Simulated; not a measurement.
# Sn: what changed settings do, part 2 of 2

The task: vary one input for Sn at random, run each variation, and where one fails, undo its changes one group at a time.

DFT PBE, scalar-relativistic, plane waves, PAW for the reference; the trials change it, as their inputs show. The steps go on from the part before.

These settings were drawn at random to show what each does; none of the numbers is a converged property of the crystal.

The input of step 2, to which the differences refer:

```yaml
crystal:
  lattice:
    - [-1.8946518192, 1.8946518192, 1.8946518192]
    - [1.8946518192, -1.8946518192, 1.8946518192]
    - [1.8946518192, 1.8946518192, -1.8946518192]
  atoms:
    - { symbol: Sn, position: [0.0, 0.0, 0.0] }
basis:
  ecutwfc: 420
kpoints:
  mp_grid: { grid: [6, 6, 6] }
hamiltonian:
  xc: pbe
scf:
  occupations: { method: gaussian, width: 0.1 }
output:
  forces: true
  stress: true
  eigenvalues: true
```

### Step 6. Trial 4

Changes to input.yaml since step 2:

```diff
@@ -14,6 +14,8 @@
 scf:
-  occupations: { method: gaussian, width: 0.1 }
+  occupations: { method: fermi_dirac, width: 0.036 }
+  max_iter: 99
 output:
-  forces: true
-  stress: true
+  forces: false
+  stress: false
   eigenvalues: true
+accuracy: accurate
```

The run is started by

```console
dft run input.yaml --threads 1 --pin off --max-ram 1331MiB --backend cpu --events-out ev --progress --plain --runs-dir out
```

The program printed:

```text
Error: YAML parse error: error: line 21 column 1: unknown variant `accurate`, expected one of low, medium, high
  --> <input>:21:1
   |
19 |   stress: false
20 |   eigenvalues: true
21 | accuracy: accurate
   | ^ unknown variant `accurate`, expected one of low, medium, high
```

It took 0.04 s on 1 thread, shared host; peak memory 0.05 GiB.

The program refuses the input.

### Step 7. Trial 4, with the grid and accuracy keys set back

Changes to input.yaml since step 6:

```diff
@@ -20,2 +20 @@
   eigenvalues: true
-accuracy: accurate
```

The run is started by

```console
dft run input.yaml --threads 1 --pin off --max-ram 1331MiB --backend cpu --events-out ev --progress --plain --runs-dir out
```

The program printed (excerpt; [...] marks lines left out):

```text
Warning: RAYON_NUM_THREADS=1 ignored (pool sized by the plan → 1); use --threads N
[...]
Pseudopotentials: kind: paw
Pseudopotential: Sn, paw, valence charge 14, recommended cutoff 420 eV (normal), Sn.paw
Functional definition: PBE
[...]
Crystal: 1 atoms, lattice volume = 27.205 Å³
Basis set: ecut = 420 eV, 555 PW (Γ)
Bands: 11, of which v1, the nominal top of the filled ones, is band 7 counted from 1 (6 counted from 0)
Symmetry: 48 space group operations
Space group: Im-3m (ITA 229), of the structure as read, at distance tolerance 3.0e-5 Å
k-points: 16 of 216
[...]
SCF iter   1: F=—  HF=-6024.167082 eV  |F-HF|=—  |Δ(HF+E_count)|=         —  Δρ=5.04e-4  dr2=3.06e-5  ethr=1.77e-3  ⟨swp⟩=5.9  Hψ=1037  notcnv=0
[...]
SCF iter   6: F=-6024.166575 eV  HF=-6024.166575 eV  |F-HF|=3.41e-8  |Δ(HF+E_count)|=   9.29e-8  Δρ=9.50e-6  dr2=1.88e-8  ethr=7.14e-10  ⟨swp⟩=2.5  Hψ=419  notcnv=0
[...]
SCF converged after 6 iterations
Free energy (F): -6024.166575 eV
[...]
E sigma→0 (E₀):  -6024.165450 eV
Entropy (-TS):   -0.002249 eV (-2.249 meV/atom)
Fermi energy:    11.004150 eV
[...]
--- Band table (eV; the first three rows and the last of 16) ---
  k-point 0: bands = ["-10.7165", "-10.7165", "-10.7165", "-10.5788", "-10.5788", "-0.2307", "18.8118", "18.8118", "18.8118", "22.9503", "22.9503"]
[...]
```

Run time: 1 s. Hardware: 1 thread of an x86-64 CPU, shared host; peak memory 0.26 GiB.

The run converges in 6 SCF iterations on 16 irreducible k-points: energy 0.12 meV per atom above the reference, no gap on the mesh.

### Step 8. Trial 5

Changes to input.yaml since step 2:

```diff
@@ -8,3 +8,3 @@
 basis:
-  ecutwfc: 420
+  ecutwfc: "48 Ry"
 kpoints:
@@ -14,3 +14,4 @@
 scf:
-  occupations: { method: gaussian, width: 0.1 }
+  occupations: { method: fixed }
+  max_iter: 50
 output:
```

The run is started by

```console
dft run input.yaml --threads 1 --pin off --max-ram 1331MiB --backend cpu --events-out ev --progress --plain --runs-dir out
```

The program printed (excerpt; [...] marks lines left out):

```text
Warning: RAYON_NUM_THREADS=1 ignored (pool sized by the plan → 1); use --threads N
[...]
Pseudopotentials: kind: paw
Pseudopotential: Sn, paw, valence charge 14, recommended cutoff 420 eV (normal), Sn.paw
Functional definition: PBE
[...]
Crystal: 1 atoms, lattice volume = 27.205 Å³
Basis set: ecut = 653.073269903712 eV, 1055 PW (Γ), exchange–correlation on 60×60×60 points (8 copies of the dense FFT grid, shifted against one another)
Bands: 11, of which v1, the nominal top of the filled ones, is band 7 counted from 1 (6 counted from 0)
Symmetry: 48 space group operations
Space group: Im-3m (ITA 229), of the structure as read, at distance tolerance 3.0e-5 Å
k-points: 16 of 216
[...]
SCF iter   1: F=—  HF=-6022.686868 eV  |F-HF|=—  |Δ(HF+E_count)|=         —  Δρ=8.02e-3  dr2=1.64e-2  ethr=1.77e-3  ⟨swp⟩=4.7  Hψ=962  notcnv=0  defer=32
[...]
SCF iter   6: F=-6022.683044 eV  HF=-6022.683044 eV  |F-HF|=3.58e-10  |Δ(HF+E_count)|=   6.58e-8  Δρ=1.12e-6  dr2=2.51e-10  ethr=2.00e-10  ⟨swp⟩=4.9  Hψ=932  notcnv=0
WARN: a fill by count may have filled part of one level: at k-index 6 the highest filled band, 8.432533 eV, and the lowest empty band, 8.432533 eV, stand 8.882e-15 eV apart, within the solve's uncertainty, 3.162e-4 eV. If they are one level, whatever splits it, however little, can move [...]
SCF converged after 6 iterations
Free energy (F): -6022.683044 eV
[...]
E sigma→0 (E₀):  -6022.683044 eV
Fermi energy:    18.882017 eV
[...]
--- Forces (eV/Å), atoms counted from 1 ---
  atom   1  Sn     0.00000000    -0.00000000     0.00000000
[...]
--- Stress (GPa, compression-positive) ---
       15.437256      -0.000000      -0.000000
       -0.000000      15.437256      -0.000000
        0.000000      -0.000000      15.437256
  P = ⅓ Tr σ = 15.4373 GPa (154.373 kbar)
--- Band table (eV; the first three rows and the last of 16) ---
  k-point 0: bands = ["-10.4659", "-10.4659", "-10.4659", "-10.3236", "-10.3236", "-0.1738", "18.8820", "18.8820", "18.8820", "22.9719", "22.9719"]
[...]
```

Wall time 4.3 s (1 thread of an x86-64 CPU, shared host); peak memory 0.29 GiB.

The run converges in 6 SCF iterations on 16 irreducible k-points: energy 1.48 eV per atom above the reference, pressure 15.44 GPa, no gap on the mesh. It warns that bands overlap at the filling.

### Step 9. Trial 6

Changes to input.yaml since step 2:

```diff
@@ -15,2 +15,5 @@
   occupations: { method: gaussian, width: 0.1 }
+  algorithm: density_mixing
+  conv_thr: 1.0e-08
+  max_iter: 85
 output:
```

The run is started by

```console
dft run input.yaml --threads 1 --pin off --max-ram 1331MiB --backend cpu --events-out ev --progress --plain --runs-dir out
```

The program printed:

```text
Error: YAML parse error: error: line 17 column 3: unknown field `conv_thr`, expected one of max_iter, algorithm, n_extra_bands, self_checks, convergence, lower_state_search, omitted_lower_state_checks, lower_solution_reach, mixing, occupations, eigensolver, initial_density, exx
  --> <input>:17:3
   |
15 |   occupations: { method: gaussian, width: 0.1 }
16 |   algorithm: density_mixing
17 |   conv_thr: 1.0e-08
   |   ^ unknown field `conv_thr`, expected one of max_iter, algorithm, n_extra_bands, self_checks, convergence, lower_state_search, omitted_lower_state_checks, lower_solution_reach, mixing, occupations, eigensolver, initial_density, exx
18 |   max_iter: 85
19 | output:
   |
```

Wall time 0.07 s (1 thread, shared host); peak memory 0.05 GiB.

The program refuses the input.

### Step 10. Trial 6, without the unknown key

Changes to input.yaml since step 9:

```diff
@@ -16,3 +16,2 @@
   algorithm: density_mixing
-  conv_thr: 1.0e-08
   max_iter: 85
```

The run is started by

```console
dft run input.yaml --threads 1 --pin off --max-ram 1331MiB --backend cpu --events-out ev --progress --plain --runs-dir out
```

The program printed (excerpt; [...] marks lines left out):

```text
[...]
SCF converged after 6 iterations
Free energy (F): -6024.166822 eV
[...]
E sigma→0 (E₀):  -6024.165573 eV
Entropy (-TS):   -0.002497 eV (-2.497 meV/atom)
Fermi energy:    10.996000 eV
[...]
--- Forces (eV/Å), atoms counted from 1 ---
  atom   1  Sn     0.00000000    -0.00000000     0.00000000
[...]
--- Stress (GPa, compression-positive) ---
        0.736318      -0.000000      -0.000000
        0.000000       0.736318      -0.000000
       -0.000000       0.000000       0.736318
  P = ⅓ Tr σ = 0.7363 GPa (7.363 kbar)
--- Band table (eV; the first three rows and the last of 16) ---
  k-point 0: bands = ["-10.7165", "-10.7165", "-10.7165", "-10.5789", "-10.5789", "-0.2307", "18.8118", "18.8118", "18.8118", "22.9503", "22.9503"]
[...]
```

It took 2.4 s on 1 thread of an x86-64 CPU, shared host; peak memory 0.27 GiB.

The run converges in 6 SCF iterations on 16 irreducible k-points: the reference's energy to 0.01 meV per atom, pressure 0.74 GPa, no gap on the mesh.

### Step 11. Trial 7

Changes to input.yaml since step 2:

```diff
@@ -13,4 +13,6 @@
   xc: pbe
+  dispersion: rvv10
 scf:
   occupations: { method: gaussian, width: 0.1 }
+  max_iter: 66
 output:
@@ -19 +21,2 @@
   eigenvalues: true
+  polarization: {}
```

The run is started by

```console
dft run input.yaml --threads 1 --pin off --max-ram 1331MiB --backend cpu --events-out ev --progress --plain --runs-dir out
```

The program printed:

```text
Error: inconsistent input (hamiltonian.dispersion, hamiltonian.xc): `dispersion: rvv10` has no transferable b for PBE exchange — Sabatini et al. (2013) fitted b=6.3 to rPW86, and the PBE refits of Peng & Perdew (2017) are task-dependent (b=6.6 S22 / b=10.0 layered). Use `xc: {exchange: rpw86, correlation: pbe}` for the original rVV10 or `xc: r2scan` for the r²SCAN+rVV10 pairing
```

It took 0.11 s on 1 thread, shared host; peak memory 0.05 GiB.

The program refuses the input.

### Step 12. Trial 7, with the dispersion correction set back

Changes to input.yaml since step 11:

```diff
@@ -13,3 +13,2 @@
   xc: pbe
-  dispersion: rvv10
 scf:
```

The run is started by

```console
dft run input.yaml --threads 1 --pin off --max-ram 1331MiB --backend cpu --events-out ev --progress --plain --runs-dir out
```

The program printed:

```text
Error: output.polarization with scf.occupations: <smearing|tetrahedron|explicit> — the Berry phase is that of a manifold of filled bands, the same in number at every k-point — a smearing, tetrahedron or explicit fill defines no such manifold; use scf.occupations.method: fixed on an insulating deck
```

It took 0.03 s on 1 thread, shared host; peak memory 0.05 GiB.

The program refuses the input.

With the outputs asked set back no drawn change is left, and the reference run shows that this converges.

### Step 13. Results

The summary covers parts 1 to 2.

| trial | keys drawn | first outcome | set back | last run, energy against the reference (per atom) | its CPU time |
| --- | --- | --- | --- | --- | --- |
| 1 | the structure, the wavefunction cutoff, the k-points, the mixing, the density cutoff, the grid and accuracy keys | converged | none | 1.40 eV | 2.9 s |
| 2 | the wavefunction cutoff, the k-points, the occupations, the density cutoff, the spin settings | converged | none | 138 meV | 2.7 s |
| 3 | the solver, the functional | converged | none | n/a | 2.1 s |
| 4 | the occupations, the outputs asked, the grid and accuracy keys | refused | the grid and accuracy keys | 0.12 meV | 0.84 s |
| 5 | the wavefunction cutoff, the occupations | converged | none | 1.48 eV | 1.9 s |
| 6 | the solver, an unknown key | refused | an unknown key | 0.00 meV | 1.2 s |
| 7 | the dispersion correction, the outputs asked | refused | the dispersion correction, the outputs asked | n/a | under 0.1 s |

Of the 7 drawn inputs in this table 4 converged at once. Energies (at zero smearing) are compared only where functional, U, dispersion, potentials, charge, fields and number of atoms are the reference's. These settings were drawn at random to show what each does; none of the numbers is a converged property of the crystal.
